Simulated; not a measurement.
**Cs: energies, forces and stress near the listed structure**

How do energy, forces, pressure and gap of Cs change under further strains and shifts, swapped elements, distortions that keep the symmetry? Each case is one self-consistent run.

Program: an electronic-structure code. Level of theory: DFT PBEsol, scalar-relativistic, plane waves, PAW. These are calculated values, not measurements.

1 further run of the same task is left out (set aside as unsound or not needed).

**1. The structure to begin with**

It takes space group Im-3m (No. 229, cubic). Conventional cell: a = 6.045 Å, b = 6.045 Å, c = 6.045 Å, α = 90.00°, β = 90.00°, γ = 90.00°.

As a file:

```xyz
1
Lattice="-3.0225 3.0225 3.0225 3.0225 -3.0225 3.0225 3.0225 3.0225 -3.0225" Properties=species:S:1:pos:R:3 pbc="T T T"
Cs    0.0000    0.0000    0.0000
```

The structure comes from the Crystallography Open Database.

**2. A distortion that keeps the symmetry**

What differs from the listed cell: strain xx, yy, zz, yz, xz, xy = +0.2, +0.2, +0.2, +0.0, +0.0, +0.0 %.

input.yaml

```yaml
crystal:
  lattice:
    - [-3.0279405, 3.0279405, 3.0279405]
    - [3.0279405, -3.0279405, 3.0279405]
    - [3.0279405, 3.0279405, -3.0279405]
  atoms:
    - { symbol: Cs, position: [0.0, 0.0, 0.0] }
basis:
  ecutwfc: 420
kpoints:
  mp_grid: { grid: [10, 10, 10] }
hamiltonian:
  xc: pbesol
scf:
  occupations: { method: gaussian, width: 0.1 }
output:
  forces: true
  stress: true
  eigenvalues: true
```

The run is started by

```
dft run input.yaml --threads 1 --pin off --max-ram 1331MiB --backend cpu --events-out ev --progress --plain --runs-dir out
```

The log of the run:

```text
Warning: RAYON_NUM_THREADS=1 ignored (pool sized by the plan → 1); use --threads N
Engine: dft, x86_64-unknown-linux-gnu
Pseudopotentials: kind: paw
Pseudopotential: Cs, paw, valence charge 9, recommended cutoff 420 eV (normal), Cs.paw
Functional definition: PBEsol
  exchange = pbesol_x
  correlation = pbesol_c
Crystal: 1 atoms, lattice volume = 111.046 Å³
Basis set: ecut = 420 eV, 2171 PW (Γ), exchange–correlation on 72×72×72 points (8 copies of the dense FFT grid, shifted against one another)
Bands: 9, of which v1, the nominal top of the filled ones, is band 5 counted from 1 (4 counted from 0)
Symmetry: 48 space group operations
Space group: Im-3m (ITA 229), of the structure as read, at distance tolerance 4.8e-5 Å
k-points: 47 of 1000
Non-local potential: Cs, projectors of the file, l = 0: 3, l = 1: 2, l = 2: 2, l = 3: 2
PAW form: soft (Blöchl's): semilocal exchange-correlation on the pseudo side does not see the compensation charge
PAW frozen core: Cs, regenerated for the run's functional, and the local potential with it (the file was generated under x = pbe(κ = 0.804, μ = 0.2195149727645171), c = pbe(β = 0.06672455060314922))
PAW one-centre angular grid: Cs, 194 points (default); XC on 64 Gauss nodes
Initial density: superposition of atomic densities (neutral atoms: chi_scale 0, normalization atom), corrected by the library's trained network
Initial wavefunctions: pseudopotential atomic-orbital guess
Functional: x = pbesol(κ = 0.804, μ = 0.12345679012345678), c = pbesol(β = 0.046)
SCF iter   1: F=—  HF=-5585.794359 eV  |F-HF|=—  |Δ(HF+E_count)|=         —  Δρ=4.92e-4  dr2=2.54e-4  ethr=1.77e-3  ⟨swp⟩=6.0  Hψ=3478  notcnv=0
preconditioner: auto → Kerker (q_TF=auto, 1.795 Å⁻¹)  [metal: Δε(μ)=0.045 eV  Ē_g=2.741 eV  σ=0.100 eV  W_gap=0.25  n_scr=12 (ndim 8)  ℏωp=3.5 eV  f_vac=0.000  D(μ)=1.87/eV (n_scr^D=12)]
SCF iter   2: F=—  HF=-5585.794681 eV  |F-HF|=—  |Δ(HF+E_count)|=   3.23e-4  Δρ=3.02e-4  dr2=1.15e-4  ethr=2.82e-6  ⟨swp⟩=2.2  Hψ=1024  notcnv=0
SCF iter   3: F=—  HF=-5585.794732 eV  |F-HF|=—  |Δ(HF+E_count)|=   5.06e-5  Δρ=7.91e-5  dr2=7.64e-6  ethr=1.28e-6  ⟨swp⟩=2.0  Hψ=627  notcnv=0
SCF iter   4: F=—  HF=-5585.794732 eV  |F-HF|=—  |Δ(HF+E_count)|=   7.49e-8  Δρ=3.14e-5  dr2=2.89e-6  ethr=8.49e-8  ⟨swp⟩=2.0  Hψ=614  notcnv=0
SCF iter   5: F=—  HF=-5585.794732 eV  |F-HF|=—  |Δ(HF+E_count)|=   5.65e-8  Δρ=1.41e-5  dr2=2.20e-7  ethr=3.21e-8  ⟨swp⟩=2.0  Hψ=596  notcnv=0
SCF iter   6: F=-5585.794732 eV  HF=-5585.794732 eV  |F-HF|=1.37e-9  |Δ(HF+E_count)|=   4.27e-8  Δρ=1.67e-6  dr2=2.52e-9  ethr=1.11e-9  ⟨swp⟩=5.5  Hψ=2176  notcnv=0
SCF 1 converged in 6 iterations: F = -5585.794732 eV  dr2 = 2.52e-9
SCF converged after 6 iterations
Free energy (F): -5585.794732 eV
Harris-Foulkes:  -5585.794732 eV  (|F-HF|=1.37e-9)
Internal energy: -5585.785377 eV  (E = F + TS)
E sigma→0 (E₀):  -5585.790055 eV
Entropy (-TS):   -0.009354 eV (-9.354 meV/atom)
Fermi energy:    2.300625 eV
--- Per-component energies (eV) ---
  E_band       = -91.199407
  E_kinetic    = 140.926889
  E_local      = -388.336787  (includes V_loc(G=0)·N_el)
  E_nonlocal   = 31.287383
  E_hartree    = 135.503163
  E_xc         = -171.272399
  E_vxc        = -124.234282  (∫ρ·V_xc dr)
  E_paw        = -4983.577019  (= ΣΔE_a)
  E_vpaw       = -21.848089  (= ΣTr[D̂ρ^β])
  E_aug_tail   = -0.000001  (compensation charges beyond the density's cutoff)
  E_ewald      = -350.460766
  E_core_change = 0.144160  (= ΣΔE_core)
  E_smearing   = -0.009354  (= −TS)
  E_closure    = 0.000000  (closes the sum)
  Σ components = -5585.794732   (vs F -5585.794732, Δ=0.00e0)
--- Forces (eV/Å), atoms counted from 1 ---
  atom   1  Cs     0.00000000    -0.00000000     0.00000000
  max |Σ_I F_I| component: 4.93e-31 eV/Å
--- Stress (GPa, compression-positive) ---
       -0.042641       0.000000       0.000000
        0.000000      -0.042641      -0.000000
        0.000000      -0.000000      -0.042641
  P = ⅓ Tr σ = -0.0426 GPa (-0.426 kbar)
--- Band table (eV; the first three rows and the last of 47) ---
  k-point 0: bands = ["-21.5340", "-8.2437", "-8.2437", "-8.2437", "0.5766", "4.8162", "4.8162", "4.8162", "5.7151"]
  k-point 1: bands = ["-21.5332", "-8.2592", "-8.2487", "-8.2437", "0.6912", "4.6915", "4.7024", "4.9301", "5.5323"]
  k-point 2: bands = ["-21.5312", "-8.2991", "-8.2616", "-8.2438", "1.0178", "4.2879", "4.4269", "5.2668", "5.4932"]
  k-point 46: bands = ["-21.5198", "-8.3543", "-8.3543", "-8.3543", "2.9264", "2.9264", "5.3666", "5.3666", "5.3666"]
```

Wall time 5.3 s (1 thread of an x86-64 CPU, shared host); peak memory 0.39 GiB.

**3. Changing settings: xc pbe**

Changes to input.yaml since step 2:

```diff
@@ -12,3 +12,3 @@
 hamiltonian:
-  xc: pbesol
+  xc: pbe
 scf:
@@ -17,3 +17,3 @@
   forces: true
+  eigenvalues: true
   stress: true
-  eigenvalues: true
```

The run is started by

```
dft run input.yaml --threads 1 --pin off --max-ram 1331MiB --backend cpu --events-out ev --progress --plain --runs-dir out
```

The log of the run:

```text
Warning: RAYON_NUM_THREADS=1 ignored (pool sized by the plan → 1); use --threads N
[... 3 set-up lines as earlier in the session ...]
Functional definition: PBE
  parameter kappa = 0.804
  parameter beta = 0.06672455060314922
  exchange = pbe_x(kappa = kappa, mu = beta*pi^2/3)
  correlation = pbe_c(beta = beta)
Crystal: 1 atoms, lattice volume = 111.046 Å³
Basis set: ecut = 420 eV, 2171 PW (Γ), exchange–correlation on 72×72×72 points (8 copies of the dense FFT grid, shifted against one another)
Bands: 9, of which v1, the nominal top of the filled ones, is band 5 counted from 1 (4 counted from 0)
[... 2 set-up lines as earlier in the session ...]
k-points: 47 of 1000
[... 5 set-up lines as earlier in the session ...]
Functional: x = pbe(κ = 0.804, μ = 0.2195149727645171), c = pbe(β = 0.06672455060314922)
SCF iter   1: F=—  HF=-5670.762480 eV  |F-HF|=—  |Δ(HF+E_count)|=         —  Δρ=2.18e-4  dr2=3.90e-5  ethr=1.77e-3  ⟨swp⟩=6.0  Hψ=3464  notcnv=0
preconditioner: auto → Kerker (q_TF=auto, 1.795 Å⁻¹)  [metal: Δε(μ)=0.046 eV  Ē_g=2.732 eV  σ=0.100 eV  W_gap=0.25  n_scr=12 (ndim 8)  ℏωp=3.5 eV  f_vac=0.000  D(μ)=1.88/eV (n_scr^D=12)]
SCF iter   2: F=—  HF=-5670.762748 eV  |F-HF|=—  |Δ(HF+E_count)|=   2.68e-4  Δρ=1.35e-4  dr2=3.27e-5  ethr=4.33e-7  ⟨swp⟩=3.5  Hψ=1200  notcnv=0
SCF iter   3: F=—  HF=-5670.762765 eV  |F-HF|=—  |Δ(HF+E_count)|=   1.72e-5  Δρ=4.26e-5  dr2=4.12e-6  ethr=3.64e-7  ⟨swp⟩=2.8  Hψ=632  notcnv=0
SCF iter   4: F=—  HF=-5670.762765 eV  |F-HF|=—  |Δ(HF+E_count)|=   1.32e-7  Δρ=1.36e-5  dr2=6.92e-7  ethr=4.57e-8  ⟨swp⟩=1.0  Hψ=413  notcnv=0
iter 5 did not close the SCF: its close was put off for the readings that it lacked (scf_convergence_deferred on its scf_iter line)
SCF iter   5: F=-5670.762765 eV  HF=-5670.762765 eV  |F-HF|=3.63e-8  |Δ(HF+E_count)|=   2.41e-7  Δρ=6.83e-6  dr2=8.87e-8  ethr=7.69e-9  ⟨swp⟩=2.4  Hψ=622  notcnv=0
SCF iter   6: F=-5670.762765 eV  HF=-5670.762765 eV  |F-HF|=8.37e-10  |Δ(HF+E_count)|=   5.39e-8  Δρ=1.20e-6  dr2=7.31e-10  ethr=9.86e-10  ⟨swp⟩=3.1  Hψ=1663  notcnv=0
SCF 1 converged in 6 iterations: F = -5670.762765 eV  dr2 = 7.31e-10
SCF converged after 6 iterations
Free energy (F): -5670.762765 eV
Harris-Foulkes:  -5670.762765 eV  (|F-HF|=8.37e-10)
Internal energy: -5670.753363 eV  (E = F + TS)
E sigma→0 (E₀):  -5670.758064 eV
Entropy (-TS):   -0.009403 eV (-9.403 meV/atom)
Fermi energy:    2.387620 eV
--- Per-component energies (eV) ---
  E_band       = -90.643483
  E_kinetic    = 140.827229
  E_local      = -387.058090  (includes V_loc(G=0)·N_el)
  E_nonlocal   = 30.235971
  E_hartree    = 135.393284
  E_xc         = -172.924829
  E_vxc        = -124.606563  (∫ρ·V_xc dr)
  E_paw        = -5066.766161  (= ΣΔE_a)
  E_vpaw       = -20.828307  (= ΣTr[D̂ρ^β])
  E_aug_tail   = -0.000001  (compensation charges beyond the density's cutoff)
  E_ewald      = -350.460766
  E_smearing   = -0.009403  (= −TS)
  E_closure    = -0.000000  (closes the sum)
  Σ components = -5670.762765   (vs F -5670.762765, Δ=0.00e0)
--- Forces (eV/Å), atoms counted from 1 ---
  atom   1  Cs     0.00000000    -0.00000000     0.00000000
  max |Σ_I F_I| component: 5.01e-31 eV/Å
--- Stress (GPa, compression-positive) ---
        0.111775      -0.000000      -0.000000
        0.000000       0.111775      -0.000000
        0.000000       0.000000       0.111775
  P = ⅓ Tr σ = 0.1118 GPa (1.118 kbar)
--- Band table (eV; the first three rows and the last of 47) ---
  k-point 0: bands = ["-21.4536", "-8.1932", "-8.1932", "-8.1932", "0.6674", "4.8935", "4.8935", "4.8935", "5.7775"]
  k-point 1: bands = ["-21.4528", "-8.2085", "-8.1981", "-8.1932", "0.7819", "4.7692", "4.7800", "5.0072", "5.5972"]
  k-point 2: bands = ["-21.4509", "-8.2481", "-8.2110", "-8.1933", "1.1080", "4.3654", "4.5054", "5.3431", "5.5609"]
  k-point 46: bands = ["-21.4395", "-8.3029", "-8.3029", "-8.3029", "2.9988", "2.9988", "5.4631", "5.4631", "5.4631"]
```

Run time: 5.1 s. Hardware: 1 thread of an x86-64 CPU, shared host; peak memory 0.39 GiB.

```tsv
run	ending	energy change	pressure (GPa)	gap (eV)	force (eV/Å)	cycles	time
step 2	converged	-	0.0	0.00	0.00	6	5.3 s
variant	converged	not comparable	0.1	0.00	0.00	6	5.1 s
```


**4. Substitution of an element: Cs → Na, first probe**

What differs from the listed cell: Na takes all sites of Cs, and lengths are scaled by 0.808 as a first guess of the size; strain xx, yy, zz, yz, xz, xy = +0.2, +0.2, +0.2, +0.0, +0.0, +0.0 %.

input.yaml

```yaml
crystal:
  lattice:
    - [-2.4475624284, 2.4475624284, 2.4475624284]
    - [2.4475624284, -2.4475624284, 2.4475624284]
    - [2.4475624284, 2.4475624284, -2.4475624284]
  atoms:
    - { symbol: Na, position: [0.0, 0.0, 0.0] }
basis:
  ecutwfc: 420
kpoints:
  mp_grid: { grid: [6, 6, 6] }
hamiltonian:
  xc: pbesol
scf:
  occupations: { method: gaussian, width: 0.1 }
output:
  forces: true
  stress: true
  eigenvalues: true
```

The run is started by

```
dft run input.yaml --threads 1 --pin off --max-ram 1331MiB --backend cpu --events-out ev --progress --plain --runs-dir out
```

The log of the run:

```text
Warning: RAYON_NUM_THREADS=1 ignored (pool sized by the plan → 1); use --threads N
[... 2 set-up lines as earlier in the session ...]
Pseudopotential: Na, paw, valence charge 9, recommended cutoff 420 eV (normal), Na.paw
[... 3 set-up lines as earlier in the session ...]
Crystal: 1 atoms, lattice volume = 58.649 Å³
Basis set: ecut = 420 eV, 1157 PW (Γ), exchange–correlation on 60×60×60 points (8 copies of the dense FFT grid, shifted against one another)
Bands: 9, of which v1, the nominal top of the filled ones, is band 5 counted from 1 (4 counted from 0)
[... 1 set-up line as earlier in the session ...]
Space group: Im-3m (ITA 229), of the structure as read, at distance tolerance 3.9e-5 Å
k-points: 16 of 216
Non-local potential: Na, projectors of the file, l = 0: 3, l = 1: 2, l = 2: 1
[... 1 set-up line as earlier in the session ...]
PAW frozen core: Na, regenerated for the run's functional, and the local potential with it (the file was generated under x = pbe(κ = 0.804, μ = 0.2195149727645171), c = pbe(β = 0.06672455060314922))
PAW one-centre angular grid: Na, 110 points (default); XC on 64 Gauss nodes
[... 3 set-up lines as earlier in the session ...]
SCF iter   1: F=—  HF=-1475.690261 eV  |F-HF|=—  |Δ(HF+E_count)|=         —  Δρ=1.03e-3  dr2=1.93e-4  ethr=1.77e-3  ⟨swp⟩=4.9  Hψ=886  notcnv=0
preconditioner: auto → none  [insulator: Δε(μ)=0.347 eV  Ē_g=5.969 eV  σ=0.100 eV  W_gap=0.56  n_scr=12 (ndim 8)  ℏωp=4.8 eV  f_vac=0.000  D(μ)=2.48/eV (n_scr^D=18)  ε∞_Penn≈1.7]
SCF iter   2: F=—  HF=-1475.689894 eV  |F-HF|=—  |Δ(HF+E_count)|=   3.67e-4  Δρ=2.62e-4  dr2=9.89e-6  ethr=2.14e-6  ⟨swp⟩=2.4  Hψ=344  notcnv=0
SCF iter   3: F=—  HF=-1475.689937 eV  |F-HF|=—  |Δ(HF+E_count)|=   4.33e-5  Δρ=5.81e-5  dr2=8.96e-7  ethr=1.10e-7  ⟨swp⟩=2.0  Hψ=195  notcnv=0
iter 4 did not close the SCF: its close was put off for the readings that it lacked (scf_convergence_deferred on its scf_iter line)
SCF iter   4: F=-1475.689941 eV  HF=-1475.689941 eV  |F-HF|=1.33e-8  |Δ(HF+E_count)|=   4.38e-6  Δρ=7.46e-6  dr2=8.72e-9  ethr=9.96e-9  ⟨swp⟩=2.5  Hψ=210  notcnv=0
iter 5 did not close the SCF: its close was put off for the readings that it lacked (scf_convergence_deferred on its scf_iter line)
SCF iter   5: F=-1475.689941 eV  HF=-1475.689941 eV  |F-HF|=1.03e-10  |Δ(HF+E_count)|=   5.80e-9  Δρ=3.28e-7  dr2=3.01e-11  ethr=9.69e-11  ⟨swp⟩=2.0  Hψ=202  notcnv=0
SCF iter   6: F=-1475.689941 eV  HF=-1475.689941 eV  |F-HF|=2.27e-13  |Δ(HF+E_count)|=  1.02e-10  Δρ=1.33e-8  dr2=7.52e-14  ethr=1.00e-12  ⟨swp⟩=2.1  Hψ=429  notcnv=0
SCF 1 converged in 6 iterations: F = -1475.689941 eV  dr2 = 7.52e-14
SCF converged after 6 iterations
Free energy (F): -1475.689941 eV
Harris-Foulkes:  -1475.689941 eV  (|F-HF|=2.27e-13)
Internal energy: -1475.677558 eV  (E = F + TS)
E sigma→0 (E₀):  -1475.683750 eV
Entropy (-TS):   -0.012383 eV (-12.383 meV/atom)
Fermi energy:    0.196452 eV
--- Per-component energies (eV) ---
  E_band       = -257.245775
  E_kinetic    = 119.379052
  E_local      = -1568.130074  (includes V_loc(G=0)·N_el)
  E_nonlocal   = 115.642768
  E_hartree    = 581.411443
  E_xc         = -36.988015
  E_vxc        = -47.782020  (∫ρ·V_xc dr)
  E_paw        = -253.483650  (= ΣΔE_a)
  E_vpaw       = -39.178373  (= ΣTr[D̂ρ^β])
  E_aug_tail   = -0.000025  (compensation charges beyond the density's cutoff)
  E_ewald      = -433.563751
  E_core_change = 0.054694  (= ΣΔE_core)
  E_smearing   = -0.012383  (= −TS)
  E_closure    = -0.000000  (closes the sum)
  Σ components = -1475.689941   (vs F -1475.689941, Δ=0.00e0)
--- Forces (eV/Å), atoms counted from 1 ---
  atom   1  Na     0.00000000    -0.00000000    -0.00000000
  max |Σ_I F_I| component: 1.90e-32 eV/Å
--- Stress (GPa, compression-positive) ---
       -1.522804       0.000000       0.000000
       -0.000000      -1.522804       0.000000
       -0.000000       0.000000      -1.522804
  P = ⅓ Tr σ = -1.5228 GPa (-15.228 kbar)
--- Band table (eV; the first three rows and the last of 16) ---
  k-point 0: bands = ["-53.0053", "-25.0779", "-25.0779", "-25.0779", "-2.2490", "9.2390", "9.2390", "9.2390", "9.7245"]
  k-point 1: bands = ["-53.0053", "-25.0794", "-25.0785", "-25.0779", "-1.8940", "6.2812", "7.9143", "8.0040", "8.3934"]
  k-point 2: bands = ["-53.0052", "-25.0825", "-25.0796", "-25.0779", "-0.8372", "3.2888", "6.9961", "6.9972", "7.4242"]
  k-point 15: bands = ["-53.0050", "-25.0826", "-25.0826", "-25.0826", "3.7525", "3.7525", "3.7525", "3.9653", "3.9653"]
```

Wall time 1.5 s (1 thread of an x86-64 CPU, shared host); peak memory 0.29 GiB.

**5. One element swapped: Cs → Na**

Changes to input.yaml since step 4:

```diff
@@ -10,3 +10,3 @@
 kpoints:
-  mp_grid: { grid: [6, 6, 6] }
+  mp_grid: { grid: [12, 12, 12] }
 hamiltonian:
```

The run is started by

```
dft run input.yaml --threads 1 --pin off --max-ram 1331MiB --backend cpu --events-out ev --progress --plain --runs-dir out
```

The log of the run:

```text
Warning: RAYON_NUM_THREADS=1 ignored (pool sized by the plan → 1); use --threads N
[... 6 set-up lines as earlier in the session ...]
Crystal: 1 atoms, lattice volume = 58.649 Å³
Basis set: ecut = 420 eV, 1157 PW (Γ), exchange–correlation on 60×60×60 points (8 copies of the dense FFT grid, shifted against one another)
Bands: 9, of which v1, the nominal top of the filled ones, is band 5 counted from 1 (4 counted from 0)
[... 2 set-up lines as earlier in the session ...]
k-points: 72 of 1728
[... 7 set-up lines as earlier in the session ...]
SCF iter   1: F=—  HF=-1475.710710 eV  |F-HF|=—  |Δ(HF+E_count)|=         —  Δρ=1.02e-3  dr2=1.86e-4  ethr=1.77e-3  ⟨swp⟩=5.0  Hψ=4060  notcnv=0
preconditioner: auto → Kerker (q_TF=auto, 1.996 Å⁻¹)  [metal: Δε(μ)=0.086 eV  Ē_g=5.860 eV  σ=0.100 eV  W_gap=0.45  n_scr=12 (ndim 8)  ℏωp=4.8 eV  f_vac=0.000  D(μ)=0.87/eV (n_scr^D=0)]
SCF iter   2: F=—  HF=-1475.710337 eV  |F-HF|=—  |Δ(HF+E_count)|=   3.73e-4  Δρ=3.51e-4  dr2=2.17e-5  ethr=2.07e-6  ⟨swp⟩=2.5  Hψ=1550  notcnv=0
SCF iter   3: F=—  HF=-1475.710381 eV  |F-HF|=—  |Δ(HF+E_count)|=   4.31e-5  Δρ=5.99e-5  dr2=2.08e-6  ethr=2.42e-7  ⟨swp⟩=2.0  Hψ=944  notcnv=0
SCF iter   4: F=—  HF=-1475.710384 eV  |F-HF|=—  |Δ(HF+E_count)|=   3.37e-6  Δρ=3.41e-5  dr2=3.60e-7  ethr=2.31e-8  ⟨swp⟩=2.0  Hψ=945  notcnv=0
iter 5 did not close the SCF: its close was put off for the readings that it lacked (scf_convergence_deferred on its scf_iter line)
SCF iter   5: F=-1475.710384 eV  HF=-1475.710384 eV  |F-HF|=2.17e-9  |Δ(HF+E_count)|=   1.34e-7  Δρ=1.05e-5  dr2=6.05e-8  ethr=4.00e-9  ⟨swp⟩=2.0  Hψ=909  notcnv=0
SCF iter   6: F=-1475.710384 eV  HF=-1475.710384 eV  |F-HF|=5.71e-9  |Δ(HF+E_count)|=   1.51e-8  Δρ=5.48e-6  dr2=1.21e-8  ethr=6.72e-10  ⟨swp⟩=3.1  Hψ=2252  notcnv=0
SCF 1 converged in 6 iterations: F = -1475.710384 eV  dr2 = 1.21e-8
SCF converged after 6 iterations
Free energy (F): -1475.710384 eV
Harris-Foulkes:  -1475.710384 eV  (|F-HF|=5.71e-9)
Internal energy: -1475.706034 eV  (E = F + TS)
E sigma→0 (E₀):  -1475.708209 eV
Entropy (-TS):   -0.004350 eV (-4.350 meV/atom)
Fermi energy:    0.151000 eV
--- Per-component energies (eV) ---
  E_band       = -257.271945
  E_kinetic    = 119.351419
  E_local      = -1568.135026  (includes V_loc(G=0)·N_el)
  E_nonlocal   = 115.642972
  E_hartree    = 581.416005
  E_xc         = -36.988242
  E_vxc        = -47.782346  (∫ρ·V_xc dr)
  E_paw        = -253.484079  (= ΣΔE_a)
  E_vpaw       = -39.180456  (= ΣTr[D̂ρ^β])
  E_aug_tail   = -0.000025  (compensation charges beyond the density's cutoff)
  E_ewald      = -433.563751
  E_core_change = 0.054694  (= ΣΔE_core)
  E_smearing   = -0.004350  (= −TS)
  E_closure    = -0.000000  (closes the sum)
  Σ components = -1475.710384   (vs F -1475.710384, Δ=0.00e0)
--- Forces (eV/Å), atoms counted from 1 ---
  atom   1  Na     0.00000000    -0.00000000     0.00000000
  max |Σ_I F_I| component: 4.03e-31 eV/Å
--- Stress (GPa, compression-positive) ---
       -1.571042       0.000000      -0.000000
       -0.000000      -1.571042      -0.000000
        0.000000       0.000000      -1.571042
  P = ⅓ Tr σ = -1.5710 GPa (-15.710 kbar)
--- Band table (eV; the first three rows and the last of 72) ---
  k-point 0: bands = ["-53.0050", "-25.0777", "-25.0777", "-25.0777", "-2.2489", "9.2390", "9.2390", "9.2390", "9.7246"]
  k-point 1: bands = ["-53.0050", "-25.0781", "-25.0778", "-25.0776", "-2.1600", "7.9550", "8.5960", "8.7153", "9.1039"]
  k-point 2: bands = ["-53.0050", "-25.0792", "-25.0782", "-25.0776", "-1.8939", "6.2813", "7.9144", "8.0041", "8.3935"]
  k-point 71: bands = ["-53.0047", "-25.0823", "-25.0823", "-25.0823", "3.7526", "3.7526", "3.7526", "3.9654", "3.9654"]
```

It took 3.2 s on 1 thread of an x86-64 CPU, shared host; peak memory 0.33 GiB.

(Continued in part 2 of 2.)
